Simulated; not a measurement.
**NbP2: a trial structure relaxed**

Aim: relax NbP2 from this start, structure listed in a database for this formula (C2/m, No. 12), and see where it ends.

Program: an electronic-structure code. Level of theory: DFT r2SCAN, scalar-relativistic, plane waves, PAW. These are calculated values, not measurements.

**1. The structure to begin with**

It takes space group C2/m (No. 12, monoclinic). Conventional cell: a = 8.888 Å, b = 3.304 Å, c = 7.578 Å, α = 90.00°, β = 119.07°, γ = 90.00°. Nb (site symmetry m) has 8 P at 2.59 to 2.64 Å as nearest neighbours. P (site symmetry m) is surrounded by 5 Nb at 2.61 to 2.64 Å. Around P (site symmetry m) lie 1 P at 2.19 Å and 3 Nb at 2.59 Å.

As a file:

```
CELL_PARAMETERS angstrom
4.44400 -1.65186 0.00000
4.44400 1.65186 0.00000
-3.68224 0.00000 6.62289
ATOMIC_POSITIONS crystal
Nb 0.84015 0.84015 0.79883
Nb 0.15985 0.15985 0.20117
P 0.59729 0.59729 0.90152
P 0.40271 0.40271 0.09848
P 0.13268 0.13268 0.52639
P 0.86732 0.86732 0.47361
```

**2. Quick check of gap, pressure and forces**

input.yaml reads:

```yaml
crystal:
  lattice:
    - [4.4440017392, -1.6518649596, 0.0]
    - [4.4440017392, 1.6518649596, 0.0]
    - [-3.6822424675, 0.0, 6.6228937678]
  atoms:
    - { symbol: Nb, position: [0.84014981, 0.84014981, 0.79883344] }
    - { symbol: Nb, position: [0.15985019, 0.15985019, 0.20116656] }
    - { symbol: P, position: [0.59729157, 0.59729157, 0.90151873] }
    - { symbol: P, position: [0.40270843, 0.40270843, 0.09848127] }
    - { symbol: P, position: [0.13267672, 0.13267672, 0.52639047] }
    - { symbol: P, position: [0.86732328, 0.86732328, 0.47360953] }
basis:
  ecutwfc: 500
kpoints:
  mp_grid: { grid: [6, 6, 4] }
hamiltonian:
  xc: r2scan
scf:
  occupations: { method: gaussian, width: 0.1 }
  lower_state_search: "off"
output:
  forces: true
  stress: true
  eigenvalues: true
```

Command:

```console
dft run input.yaml --threads 1 --pin off --max-ram 3072MiB --backend cpu --events-out ev --progress --plain --runs-dir out
```

The log of the run:

```text
[... 36 lines left out ...]
SCF 1 converged in 7 iterations: F = -12168.545585 eV  dr2 = 1.48e-8
SCF converged after 7 iterations
Free energy (F): -12168.545585 eV
Harris-Foulkes:  -12168.545585 eV  (|F-HF|=2.58e-9)
Internal energy: -12168.544608 eV  (E = F + TS)
E sigma→0 (E₀):  -12168.545097 eV
Entropy (-TS):   -0.000977 eV (-0.163 meV/atom)
Fermi energy:    12.716143 eV
--- Per-component energies (eV) ---
  E_band       = -180.878243
  E_kinetic    = 1072.118096
  E_local      = -2136.408692  (includes V_loc(G=0)·N_el)
  E_nonlocal   = 367.946072
  E_hartree    = 729.428775
  E_xc         = -576.636073
  E_vxc        = -738.536614  (∫ρ·V_xc dr)
  E_paw        = -8482.502426  (= ΣΔE_a)
  E_vpaw       = -246.098102  (= ΣTr[D̂ρ^β])
  E_aug_tail   = 0.000009  (compensation charges beyond the density's cutoff)
  E_vtau       = 41.247330  (kinetic-family band-sum trace: ∫τ·v_τ [+ j·A + Jᵃ·Aᵃ] dr)
  E_ewald      = -3141.742139
  E_core_change = -0.748230  (= ΣΔE_core)
  E_smearing   = -0.000977  (= −TS)
  E_closure    = -0.000000  (closes the sum)
  Σ components = -12168.545585   (vs F -12168.545585, Δ=0.00e0)
--- Forces (eV/Å), atoms counted from 1 ---
  atom   1  Nb     0.00799133     0.00000000     0.02695932
  atom   2  Nb    -0.00799133     0.00000000    -0.02695932
  atom   3  P     -0.07705217     0.00000000     0.02097590
  atom   4  P      0.07705217     0.00000000    -0.02097590
  atom   5  P      0.12428209     0.00000000     0.00964340
  atom   6  P     -0.12428209     0.00000000    -0.00964340
  max |Σ_I F_I| component: 2.78e-17 eV/Å
--- Stress (GPa, compression-positive) ---
       -1.002011       0.000000       0.006580
        0.000000      -1.095252       0.000000
        0.006580       0.000000      -1.429402
  P = ⅓ Tr σ = -1.1756 GPa (-11.756 kbar)
--- Band table (eV; the first three rows and the last of 47) ---
  k-point 0: bands = ["-43.9698", "-43.9328", "-19.5557", "-19.3719", "-19.3327", "-19.2462", "-19.2080", "-19.1647", "-1.4954", "0.5399", "2.8315", "4.7875", "6.2125", "7.4145", "7.4465", "10.0547", "10.3586", "10.6074", "10.6728", "10.6816", "11.5492", "11.7394", "12.3972", "13.3977", "14.1969", "14.3198", "15.5784", "16.4568"]
  k-point 1: bands = ["-43.9695", "-43.9331", "-19.5460", "-19.3768", "-19.3318", "-19.2472", "-19.2070", "-19.1710", "-1.3111", "0.1331", "3.0472", "4.7873", "6.3470", "7.3657", "7.8128", "9.6196", "10.1246", "10.2721", "10.7828", "10.8904", "11.7337", "11.7481", "12.1151", "13.5963", "14.0349", "14.6015", "15.6498", "16.4131"]
  k-point 2: bands = ["-43.9692", "-43.9334", "-19.5354", "-19.3827", "-19.3308", "-19.2482", "-19.2060", "-19.1774", "-0.9840", "-0.3727", "3.2050", "4.7807", "6.6729", "7.2359", "8.2125", "8.9298", "10.2854", "10.4437", "10.6152", "10.6437", "11.3631", "12.2916", "12.4317", "12.5183", "14.9292", "15.3354", "15.5704", "15.7279"]
  k-point 46: bands = ["-43.9691", "-43.9330", "-19.5534", "-19.4019", "-19.3307", "-19.2486", "-19.2073", "-19.1674", "0.1125", "0.6627", "1.4778", "2.2474", "6.9251", "6.9285", "10.2040", "10.3565", "10.6112", "10.6862", "10.8395", "11.4816", "11.8757", "12.0566", "12.7412", "13.2560", "14.2294", "14.3858", "14.8953", "15.9178"]
```

Wall time 21 s (1 thread of Arm Neoverse V2, shared host); peak memory 0.74 GiB.

The probe gives pressure -1.2 GPa, largest force 0.12 eV/Å, gap on this mesh none (metal). By this gap the next run takes a mesh of 12×12×6.

**3. Relaxing cell and atoms**

Changes to input.yaml since step 2:

```diff
@@ -15,3 +15,3 @@
 kpoints:
-  mp_grid: { grid: [6, 6, 4] }
+  mp_grid: { grid: [12, 12, 6] }
 hamiltonian:
@@ -20,3 +20,2 @@
   occupations: { method: gaussian, width: 0.1 }
-  lower_state_search: "off"
 output:
@@ -25 +24,6 @@
   eigenvalues: true
+relax:
+  adjacent_minimum: "off"
+  f_tol: 0.01
+  max_steps: 80
+  cell: { stress_tol: 0.05 }
```

Command:

```console
dft run input.yaml --threads 1 --pin off --max-ram 3072MiB --backend cpu --events-out ev --progress --plain --runs-dir out
```

The log of the run:

```text
Warning: RAYON_NUM_THREADS=1 ignored (pool sized by the plan → 1); use --threads N
Engine: dft, aarch64-unknown-linux-gnu
Pseudopotentials: kind: paw
Pseudopotential: Nb, paw, valence charge 13, recommended cutoff 500 eV (meta_gga), Nb.paw
Pseudopotential: P, paw, valence charge 5, recommended cutoff 500 eV (meta_gga), P.paw
Functional definition: r2SCAN
  parameter k0 = 0.174
  parameter k1 = 0.065
  parameter a1 = 4.9479
  exchange = r2scan_x(k0 = k0, k1 = k1, a1 = a1)
  correlation = r2scan_c
Crystal: 6 atoms, lattice volume = 97.236 Å³
Basis set: ecut = 500 eV, 2473 PW (Γ), exchange–correlation on 144×144×240 points (64 copies of the dense FFT grid, shifted against one another)
Bands: 29, of which v1, the nominal top of the filled ones, is band 23 counted from 1 (22 counted from 0)
Symmetry: 4 space group operations
Space group: C2/m (ITA 12), of the structure as read, at distance tolerance 4.6e-5 Å
k-points: 242 of 864
Non-local potential: Nb, projectors of the file, l = 0: 3, l = 1: 2, l = 2: 2, l = 3: 1
Non-local potential: P, projectors of the file, l = 0: 2, l = 1: 2, l = 2: 2
PAW form: soft (Blöchl's): semilocal exchange-correlation on the pseudo side does not see the compensation charge
PAW frozen core: Nb, regenerated for the run's functional (the file was generated under x = pbe(κ = 0.804, μ = 0.2195149727645171), c = pbe(β = 0.06672455060314922))
PAW frozen core: P, regenerated for the run's functional (the file was generated under x = pbe(κ = 0.804, μ = 0.2195149727645171), c = pbe(β = 0.06672455060314922))
PAW one-centre angular grid: Nb, 590 points (default); XC on 160 Gauss nodes
PAW one-centre angular grid: P, 302 points (default); XC on 160 Gauss nodes
Initial density: superposition of atomic densities (neutral atoms: chi_scale 0, normalization atom), corrected by the library's trained network
Initial wavefunctions: pseudopotential atomic-orbital guess
Functional: x = r2scan, c = r2scan; τ floored in thin density (d = 2e-4 eV/Å³)
SCF iter   1: F=—  HF=-12168.454355 eV  |F-HF|=—  |Δ(HF+E_count)|=         —  Δρ=9.79e-3  dr2=8.38e-2  dr2_τ=6.27e-2  ethr=1.77e-3  ⟨swp⟩=6.2  Hψ=33415  notcnv=0
preconditioner: auto → Kerker (q_TF=auto, 2.408 Å⁻¹)  [metal: Δε(μ)=0.053 eV  Ē_g=7.617 eV  σ=0.100 eV  W_gap=0.29  n_scr=20 (ndim 8)  ℏωp=20.6 eV  f_vac=0.000  D(μ)=0.23/eV (n_scr^D=0)]
SCF iter   2: F=—  HF=-12168.535621 eV  |F-HF|=—  |Δ(HF+E_count)|=   8.13e-2  Δρ=5.42e-3  dr2=1.77e-2  dr2_τ=2.64e-3  ethr=1.82e-4  ⟨swp⟩=2.0  Hψ=13240  notcnv=0  defer=373
SCF iter   3: F=—  HF=-12168.542596 eV  |F-HF|=—  |Δ(HF+E_count)|=   6.98e-3  Δρ=1.70e-3  dr2=2.09e-3  dr2_τ=1.60e-4  ethr=3.84e-5  ⟨swp⟩=3.0  Hψ=12336  notcnv=0  defer=373
SCF iter   4: F=—  HF=-12168.543475 eV  |F-HF|=—  |Δ(HF+E_count)|=   8.78e-4  Δρ=2.45e-4  dr2=7.69e-5  dr2_τ=3.85e-6  ethr=4.54e-6  ⟨swp⟩=2.5  Hψ=10579  notcnv=0  defer=373
SCF iter   5: F=—  HF=-12168.543465 eV  |F-HF|=—  |Δ(HF+E_count)|=   9.20e-6  Δρ=6.22e-5  dr2=5.22e-6  dr2_τ=1.78e-7  ethr=1.67e-7  ⟨swp⟩=2.0  Hψ=9559  notcnv=0  defer=373
SCF iter   6: F=—  HF=-12168.543467 eV  |F-HF|=—  |Δ(HF+E_count)|=   1.72e-6  Δρ=1.43e-5  dr2=3.36e-7  dr2_τ=3.26e-8  ethr=1.13e-8  ⟨swp⟩=2.0  Hψ=10231  notcnv=0  defer=373
SCF iter   7: F=-12168.543467 eV  HF=-12168.543467 eV  |F-HF|=2.82e-9  |Δ(HF+E_count)|=   6.61e-8  Δρ=2.99e-6  dr2=1.51e-8  dr2_τ=4.53e-10  ethr=2.17e-10  ⟨swp⟩=9.4  Hψ=32802  notcnv=0
SCF 1 converged in 7 iterations: F = -12168.543467 eV  dr2 = 1.51e-8
relax step   1: F+E_penalty+E_count = -12168.54346721 eV  Δ(F+E_penalty+E_count) = +0.000e0 eV  max|allowed force component| = 9.993e-2 eV/Å  Δτ_max = 0.0000 Å  P = -1.172 GPa  Ω = 97.236 Å³  (7 SCF iters, dr2 threshold 1.00e-7 eV, accepted)
Crystal: 6 atoms, lattice volume = 95.910 Å³
Basis set: ecut = 500 eV, 2413 PW (Γ), exchange–correlation on 144×144×240 points (64 copies of the dense FFT grid, shifted against one another)
Initial density: handed on by an earlier stage of this run
Initial wavefunctions: those handed on with the density
iter 1 solved again at ethr=2.11e-5 eV; its pass at ethr=3.10e-3 eV (dr2=9.72e-3 eV) is discarded
SCF iter   1: F=—  HF=-12168.530527 eV  |F-HF|=—  |Δ(HF+E_count)|=         —  Δρ=1.61e-3  dr2=9.95e-3  dr2_τ=1.63e-2  ethr=2.11e-5  ⟨swp⟩=1.0  Hψ=37738  notcnv=0
preconditioner: auto → Kerker (q_TF=auto, 2.414 Å⁻¹)  [metal: Δε(μ)=0.021 eV  Ē_g=7.634 eV  σ=0.100 eV  W_gap=0.12  n_scr=20 (ndim 8)  ℏωp=20.8 eV  f_vac=0.000  D(μ)=0.22/eV (n_scr^D=0)]
SCF iter   2: F=—  HF=-12168.544405 eV  |F-HF|=—  |Δ(HF+E_count)|=   1.39e-2  Δρ=8.87e-4  dr2=2.39e-3  dr2_τ=1.21e-4  ethr=2.11e-5  ⟨swp⟩=2.7  Hψ=12192  notcnv=0
SCF iter   3: F=—  HF=-12168.544163 eV  |F-HF|=—  |Δ(HF+E_count)|=   2.42e-4  Δρ=3.83e-4  dr2=5.43e-4  dr2_τ=3.54e-5  ethr=5.20e-6  ⟨swp⟩=2.2  Hψ=10095  notcnv=0
SCF iter   4: F=—  HF=-12168.544066 eV  |F-HF|=—  |Δ(HF+E_count)|=   9.72e-5  Δρ=1.39e-4  dr2=2.89e-5  dr2_τ=9.44e-7  ethr=1.18e-6  ⟨swp⟩=2.0  Hψ=9115  notcnv=0
SCF iter   5: F=—  HF=-12168.544068 eV  |F-HF|=—  |Δ(HF+E_count)|=   2.54e-6  Δρ=3.58e-5  dr2=1.96e-6  dr2_τ=1.06e-7  ethr=6.27e-8  ⟨swp⟩=2.1  Hψ=9796  notcnv=0
SCF iter   6: F=-12168.544069 eV  HF=-12168.544069 eV  |F-HF|=1.33e-8  |Δ(HF+E_count)|=   4.48e-7  Δρ=7.27e-6  dr2=5.79e-8  dr2_τ=8.35e-9  ethr=1.30e-9  ⟨swp⟩=6.3  Hψ=30449  notcnv=0
SCF 2 converged in 6 iterations: F = -12168.544069 eV  dr2 = 5.79e-8
relax step   2: F+E_penalty+E_count = -12168.54406856 eV  Δ(F+E_penalty+E_count) = -6.013e-4 eV  max|allowed force component| = 1.236e-1 eV/Å  Δτ_max = 0.0072 Å  P = +1.066 GPa  Ω = 95.910 Å³  energy of the carried Pulay correction = +3.562e-4 eV  (6 SCF iters, dr2 threshold 6.00e-7 eV, accepted)
Crystal: 6 atoms, lattice volume = 96.550 Å³
Basis set: ecut = 500 eV, 2441 PW (Γ), exchange–correlation on 144×144×240 points (64 copies of the dense FFT grid, shifted against one another)
iter 1 solved again at ethr=5.85e-6 eV; its pass at ethr=3.10e-3 eV (dr2=2.69e-3 eV) is discarded
SCF iter   1: F=—  HF=-12168.542754 eV  |F-HF|=—  |Δ(HF+E_count)|=         —  Δρ=8.73e-4  dr2=2.67e-3  dr2_τ=5.52e-3  ethr=5.85e-6  ⟨swp⟩=2.0  Hψ=37357  notcnv=0
preconditioner: auto → Kerker (q_TF=auto, 2.411 Å⁻¹)  [metal: Δε(μ)=0.041 eV  Ē_g=7.611 eV  σ=0.100 eV  W_gap=0.22  n_scr=20 (ndim 8)  ℏωp=20.7 eV  f_vac=0.000  D(μ)=0.23/eV (n_scr^D=0)]
SCF iter   2: F=—  HF=-12168.547045 eV  |F-HF|=—  |Δ(HF+E_count)|=   4.29e-3  Δρ=5.24e-4  dr2=7.09e-4  dr2_τ=2.68e-5  ethr=5.81e-6  ⟨swp⟩=2.0  Hψ=11983  notcnv=0
SCF iter   3: F=—  HF=-12168.546971 eV  |F-HF|=—  |Δ(HF+E_count)|=   7.33e-5  Δρ=2.05e-4  dr2=1.44e-4  dr2_τ=1.36e-5  ethr=1.54e-6  ⟨swp⟩=2.3  Hψ=9335  notcnv=0
SCF iter   4: F=—  HF=-12168.546920 eV  |F-HF|=—  |Δ(HF+E_count)|=   5.13e-5  Δρ=8.07e-5  dr2=1.01e-5  dr2_τ=3.50e-7  ethr=3.12e-7  ⟨swp⟩=2.1  Hψ=9144  notcnv=0
SCF iter   5: F=—  HF=-12168.546920 eV  |F-HF|=—  |Δ(HF+E_count)|=   4.53e-7  Δρ=2.19e-5  dr2=8.42e-7  dr2_τ=5.05e-8  ethr=2.20e-8  ⟨swp⟩=2.3  Hψ=9659  notcnv=0
SCF iter   6: F=-12168.546921 eV  HF=-12168.546921 eV  |F-HF|=6.28e-9  |Δ(HF+E_count)|=   1.68e-7  Δρ=4.62e-6  dr2=2.48e-8  dr2_τ=2.18e-9  ethr=1.30e-9  ⟨swp⟩=5.7  Hψ=29094  notcnv=0
SCF 3 converged in 6 iterations: F = -12168.546921 eV  dr2 = 2.48e-8
relax step   3: F+E_penalty+E_count = -12168.54692057 eV  Δ(F+E_penalty+E_count) = -2.852e-3 eV  max|allowed force component| = 2.100e-2 eV/Å  Δτ_max = 0.0058 Å  P = +0.038 GPa  Ω = 96.550 Å³  energy of the carried Pulay correction = +1.836e-4 eV  (6 SCF iters, dr2 threshold 6.00e-7 eV, accepted)
Crystal: 6 atoms, lattice volume = 96.555 Å³
iter 1 solved again at ethr=4.78e-8 eV; its pass at ethr=3.10e-3 eV (dr2=2.20e-5 eV) is discarded
SCF iter   1: F=—  HF=-12168.546869 eV  |F-HF|=—  |Δ(HF+E_count)|=         —  Δρ=1.32e-4  dr2=2.01e-5  dr2_τ=2.43e-4  ethr=4.78e-8  ⟨swp⟩=2.5  Hψ=36692  notcnv=0
preconditioner: auto → Kerker (q_TF=auto, 2.411 Å⁻¹)  [metal: Δε(μ)=0.043 eV  Ē_g=7.607 eV  σ=0.100 eV  W_gap=0.24  n_scr=20 (ndim 8)  ℏωp=20.7 eV  f_vac=0.000  D(μ)=0.22/eV (n_scr^D=0)]
SCF iter   2: F=—  HF=-12168.546998 eV  |F-HF|=—  |Δ(HF+E_count)|=   1.28e-4  Δρ=9.34e-5  dr2=8.02e-6  dr2_τ=2.20e-7  ethr=4.37e-8  ⟨swp⟩=2.0  Hψ=12587  notcnv=0
SCF iter   3: F=—  HF=-12168.546998 eV  |F-HF|=—  |Δ(HF+E_count)|=   1.57e-7  Δρ=1.48e-5  dr2=1.36e-7  dr2_τ=5.46e-8  ethr=1.74e-8  ⟨swp⟩=2.0  Hψ=10114  notcnv=0
SCF iter   4: F=-12168.546998 eV  HF=-12168.546998 eV  |F-HF|=1.07e-8  |Δ(HF+E_count)|=   8.00e-8  Δρ=6.86e-6  dr2=3.76e-8  dr2_τ=1.99e-9  ethr=9.45e-11  ⟨swp⟩=5.0  Hψ=27260  notcnv=0
SCF 4 converged in 4 iterations: F = -12168.546998 eV  dr2 = 3.76e-8
relax step   4: F+E_penalty+E_count = -12168.54699796 eV  Δ(F+E_penalty+E_count) = -7.739e-5 eV  max|allowed force component| = 8.516e-3 eV/Å  Δτ_max = 0.0016 Å  P = -0.003 GPa  Ω = 96.555 Å³  energy of the carried Pulay correction = +1.823e-4 eV  (4 SCF iters, dr2 threshold 4.35e-8 eV, accepted)
Initial wavefunctions: pseudopotential atomic-orbital guess (no wavefunctions were taken with the density)
iter 1 solved again at ethr=7.55e-8 eV; its pass at ethr=3.10e-3 eV (dr2=3.47e-5 eV) is discarded
SCF iter   1: F=—  HF=-12168.546854 eV  |F-HF|=—  |Δ(HF+E_count)|=         —  Δρ=1.52e-5  dr2=5.66e-8  dr2_τ=2.24e-7  ethr=7.55e-8  ⟨swp⟩=3.9  Hψ=54755  notcnv=0
SCF iter   2: F=—  HF=-12168.546818 eV  |F-HF|=—  |Δ(HF+E_count)|=   3.52e-5  Δρ=8.44e-6  dr2=2.53e-8  dr2_τ=7.51e-9  ethr=1.23e-10  ⟨swp⟩=2.2  Hψ=11482  notcnv=0
SCF iter   3: F=—  HF=-12168.546818 eV  |F-HF|=—  |Δ(HF+E_count)|=   1.71e-8  Δρ=1.08e-6  dr2=1.34e-9  dr2_τ=1.53e-10  ethr=5.50e-11  ⟨swp⟩=2.5  Hψ=11382  notcnv=0
SCF iter   4: F=—  HF=-12168.546818 eV  |F-HF|=—  |Δ(HF+E_count)|=  7.91e-10  Δρ=3.35e-7  dr2=1.36e-10  dr2_τ=2.54e-11  ethr=2.91e-12  ⟨swp⟩=2.0  Hψ=10651  notcnv=0
SCF iter   5: F=-12168.546818 eV  HF=-12168.546818 eV  |F-HF|=1.09e-11  |Δ(HF+E_count)|=  6.73e-11  Δρ=9.40e-8  dr2=1.09e-11  dr2_τ=1.59e-12  ethr=1.00e-12  ⟨swp⟩=4.8  Hψ=25504  notcnv=0
SCF 5 converged in 5 iterations: F = -12168.546818 eV  dr2 = 1.09e-11
relax step   5: F+E_penalty+E_count = -12168.54681845 eV  Δ(F+E_penalty+E_count) = +1.795e-4 eV  max|allowed force component| = 8.498e-3 eV/Å  Δτ_max = 0.0000 Å  P = -0.003 GPa  Ω = 96.555 Å³  stress off target by 7.75e-3 GPa  SCF on the basis re-selected at this cell (its energy is not comparable with the rows above)  (5 SCF iters)
basis re-selected at this cell: Δ(F+E_penalty+E_count) = +1.795e-4 eV, ΔP = -0.000 GPa vs the last step (what re-selecting the basis moved, of the pressure what is left beyond the Pulay correction that the steps carried, after the strain that the cell walked since its last selection, with what the two solves' SCF thresholds leave and, on support functions, any second-order correction that the steps lacked; it is no measure of the basis error at this ecutwfc). This SCF's stress stands 7.75e-3 GPa from its target on what of the cell is left free (relax.cell.stress_tol is 5.00e-2 GPa) and its largest allowed force component is 8.50e-3 eV/Å (relax.f_tol is 1.00e-2 eV/Å): within both
SCF converged after 5 iterations
Free energy (F): -12168.546818 eV
Harris-Foulkes:  -12168.546818 eV  (|F-HF|=1.09e-11)
Internal energy: -12168.545697 eV  (E = F + TS)
E sigma→0 (E₀):  -12168.546258 eV
Entropy (-TS):   -0.001122 eV (-0.187 meV/atom)
Fermi energy:    12.828243 eV
--- Per-component energies (eV) ---
  E_band       = -175.760622
  E_kinetic    = 1073.466600
  E_local      = -2130.769199  (includes V_loc(G=0)·N_el)
  E_nonlocal   = 368.069819
  E_hartree    = 728.827450
  E_xc         = -577.126666
  E_vxc        = -739.277357  (∫ρ·V_xc dr)
  E_paw        = -8482.583228  (= ΣΔE_a)
  E_vpaw       = -246.199488  (= ΣTr[D̂ρ^β])
  E_aug_tail   = 0.000009  (compensation charges beyond the density's cutoff)
  E_vtau       = 41.294036  (kinetic-family band-sum trace: ∫τ·v_τ [+ j·A + Jᵃ·Aᵃ] dr)
  E_ewald      = -3147.682252
  E_core_change = -0.748230  (= ΣΔE_core)
  E_smearing   = -0.001122  (= −TS)
  E_closure    = -0.000000  (closes the sum)
  Σ components = -12168.546818   (vs F -12168.546818, Δ=0.00e0)
--- Forces (eV/Å), atoms counted from 1 ---
  atom   1  Nb     0.00223931    -0.00000000    -0.00166048
  atom   2  Nb    -0.00223931     0.00000000     0.00166048
  atom   3  P      0.00022625    -0.00000000    -0.00321904
  atom   4  P     -0.00022625     0.00000000     0.00321904
  atom   5  P      0.00849803    -0.00000000    -0.00139048
  atom   6  P     -0.00849803     0.00000000     0.00139048
  max |Σ_I F_I| component: 6.51e-19 eV/Å
--- Stress (GPa, compression-positive) ---
       -0.007642      -0.000000       0.000604
       -0.000000       0.001763      -0.000000
        0.000604      -0.000000      -0.004383
  P = ⅓ Tr σ = -0.0034 GPa (-0.034 kbar)
--- Band table (eV; the first three rows and the last of 242) ---
  k-point 0: bands = ["-43.8277", "-43.7891", "-19.4282", "-19.2363", "-19.1957", "-19.1050", "-19.0654", "-19.0244", "-1.4225", "0.6399", "2.9171", "4.8909", "6.2910", "7.4950", "7.5346", "10.1541", "10.4578", "10.7038", "10.7812", "10.7881", "11.6493", "11.8438", "12.5340", "13.5380", "14.3401", "14.4624", "15.7099", "16.5931", "17.0062"]
  k-point 1: bands = ["-43.8276", "-43.7893", "-19.4233", "-19.2387", "-19.1953", "-19.1056", "-19.0648", "-19.0276", "-1.3371", "0.4335", "3.0349", "4.8912", "6.3443", "7.4689", "7.7279", "10.0594", "10.2087", "10.3951", "10.8811", "10.9997", "11.7905", "11.8081", "12.3508", "13.8543", "14.0839", "14.5315", "15.7557", "16.6594", "16.8597"]
  k-point 2: bands = ["-43.8273", "-43.7896", "-19.4129", "-19.2444", "-19.1942", "-19.1065", "-19.0638", "-19.0342", "-1.1048", "-0.0003", "3.2183", "4.8868", "6.5617", "7.4121", "8.0882", "9.3804", "10.3038", "10.3604", "10.8491", "10.9225", "11.7093", "12.0088", "12.2986", "13.3385", "14.5374", "15.0122", "15.7952", "16.3338", "16.4380"]
  k-point 241: bands = ["-43.8270", "-43.7894", "-19.4259", "-19.2675", "-19.1934", "-19.1075", "-19.0647", "-19.0273", "0.2264", "0.7126", "1.5944", "2.3208", "7.0013", "7.0083", "10.2987", "10.4603", "10.7147", "10.8080", "10.9356", "11.6152", "11.9673", "12.1580", "12.8618", "13.3865", "14.3701", "14.5110", "15.0318", "16.0739", "16.1574"]
--- Relaxed structure (4 steps of the walk, 4 accepted, 1 SCFs on fresh bases) ---
  F+E_penalty+E_count = -12168.54681845 eV   max|allowed force component| = 8.498e-3 eV/Å   (the final SCF, on the basis selected at the relaxed cell)
  cell:  # Å, volume = 96.5548 Å³
    - [4.436065759242374, -1.6471035096488804, 0.0016623886885410522]
    - [4.436065759242374, 1.6471035096488804, 0.0016623886885410522]
    - [-3.673189359858003, 0.0, 6.605940386333121]
  atoms:
    - { symbol: Nb, position: [0.8401482784179332, 0.8401482784179332, 0.7992535976600637] }
    - { symbol: Nb, position: [0.15985172158206695, 0.15985172158206695, 0.2007464023399362] }
    - { symbol: P, position: [0.5968366443679352, 0.5968366443679352, 0.901254568905857] }
    - { symbol: P, position: [0.40316335563206496, 0.40316335563206496, 0.09874543109414297] }
    - { symbol: P, position: [0.13320745946686458, 0.13320745946686458, 0.5264017756097341] }
    - { symbol: P, position: [0.8667925405331356, 0.8667925405331356, 0.473598224390266] }
```

Run time: 6.6 min. Hardware: 1 thread of Arm Neoverse V2, shared host; peak memory 1.1 GiB.

Step by step:

| step | energy from step 1 (eV/cell) | largest force component (eV/Å) | pressure (GPa) | volume (Å³) |
| --- | --- | --- | --- | --- |
| 1 | 0.0000 | 0.0999 | -1.17 | 97.24 |
| 2 | -0.0006 | 0.1236 | 1.07 | 95.91 |
| 3 | -0.0035 | 0.0210 | 0.04 | 96.55 |
| 4 | -0.0035 | 0.0085 | 0.00 | 96.55 |
| 5 | -0.0034 | 0.0085 | 0.00 | 96.55 |

Step 1 is the start. Step 5 repeats the geometry before it on a plane-wave basis chosen anew for that cell, so its energy need not be comparable with the rows above.

Lengths and angles in the start's conventional setting:

|  | before | after | change |
| --- | --- | --- | --- |
| a (Å) | 8.888 | 8.872 | -0.2 % |
| b (Å) | 3.304 | 3.294 | -0.3 % |
| c (Å) | 7.578 | 7.558 | -0.3 % |
| β (°) | 119.07 | 119.05 | 0.0 % |
| volume (Å³/atom) | 16.21 | 16.09 | -0.7 % |
| shortest distance (Å) | 2.192 | 2.198 | +0.3 % |
| space group (0.01 Å) | C2/m | C2/m | same |

Forces and stress were held to the start's 4 operations: a distortion of lower symmetry was not tested.

(Continued in part 2 of 2.)
